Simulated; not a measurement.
Program: an electronic-structure code.

input.yaml

```yaml
accuracy: low
crystal:
  lattice:
    - [5.833189, 0.0, 0.0]
    - [0.0, 5.678872, 0.0]
    - [0.0, 0.0, 17.209741]
  atoms:
    - { symbol: W, position: [0.0, 0.0, 0.0581066] }
    - { symbol: C, position: [0.47434123, 0.25092208, 0.15182208] }
    - { symbol: W, position: [0.24843819, 0.00805296, 0.20839987] }
    - { symbol: C, position: [0.21017043, 0.24618785, 0.28783912] }
    - { symbol: W, position: [0.0, 0.5, 0.0581066] }
    - { symbol: C, position: [0.50396724, 0.73179191, 0.14444072] }
    - { symbol: W, position: [0.24260953, 0.48970681, 0.20606136] }
    - { symbol: C, position: [0.46118168, 0.73970009, 0.26198853] }
    - { symbol: W, position: [0.5, 0.0, 0.0581066] }
    - { symbol: C, position: [0.97857246, 0.25211027, 0.14700457] }
    - { symbol: W, position: [0.74441386, -0.0060578, 0.19201091] }
    - { symbol: C, position: [0.73438372, 0.21644737, 0.29900154] }
    - { symbol: W, position: [0.5, 0.5, 0.0581066] }
    - { symbol: C, position: [0.99948077, 0.74142687, 0.16414069] }
    - { symbol: W, position: [0.74866047, 0.4904735, 0.20573661] }
    - { symbol: C, position: [0.68717019, 0.76684046, 0.29540829] }
    - { symbol: C, position: [0.74441896, -0.00284026, 0.31975642] }
basis:
  ecutwfc: 420.0
kpoints:
  mp_grid: { grid: [3, 3, 1] }
hamiltonian:
  xc: pbe
  dispersion: d3bj
  pseudopotentials: { kind: paw, paw: { folder: soft_1 } }
scf:
  occupations: { method: fermi_dirac, width: 0.15 }
  lower_state_search: "off"
  max_iter: 51
md:
  timestep: 1
  n_steps: 25
  ensemble: nve
  temperature: 600.0
  initial_velocities: maxwell_boltzmann
  seed: 239622
  constraints: [{ sites: [0, 4, 8, 12] }]
  friction: 0.01
```

Command:

```bash
$ dft run input.yaml --threads 2 --pin off --max-ram 5120MiB --backend cpu --events-out ev --progress --plain --runs-dir out
```

**Question.** What happens when this is run?

**Answer.** The program refused the input.

```
Error: invalid value for `md.friction`: only applies to ensemble: nvt_langevin or npt_langevin — drop it or switch ensemble
```

A run of the PBE-D3(BJ) dynamics calculation behind this (17 atoms in its input) lasted 0.02 s of wall time on 2 threads of Arm Neoverse V1. The host was shared, and the program was a development build.
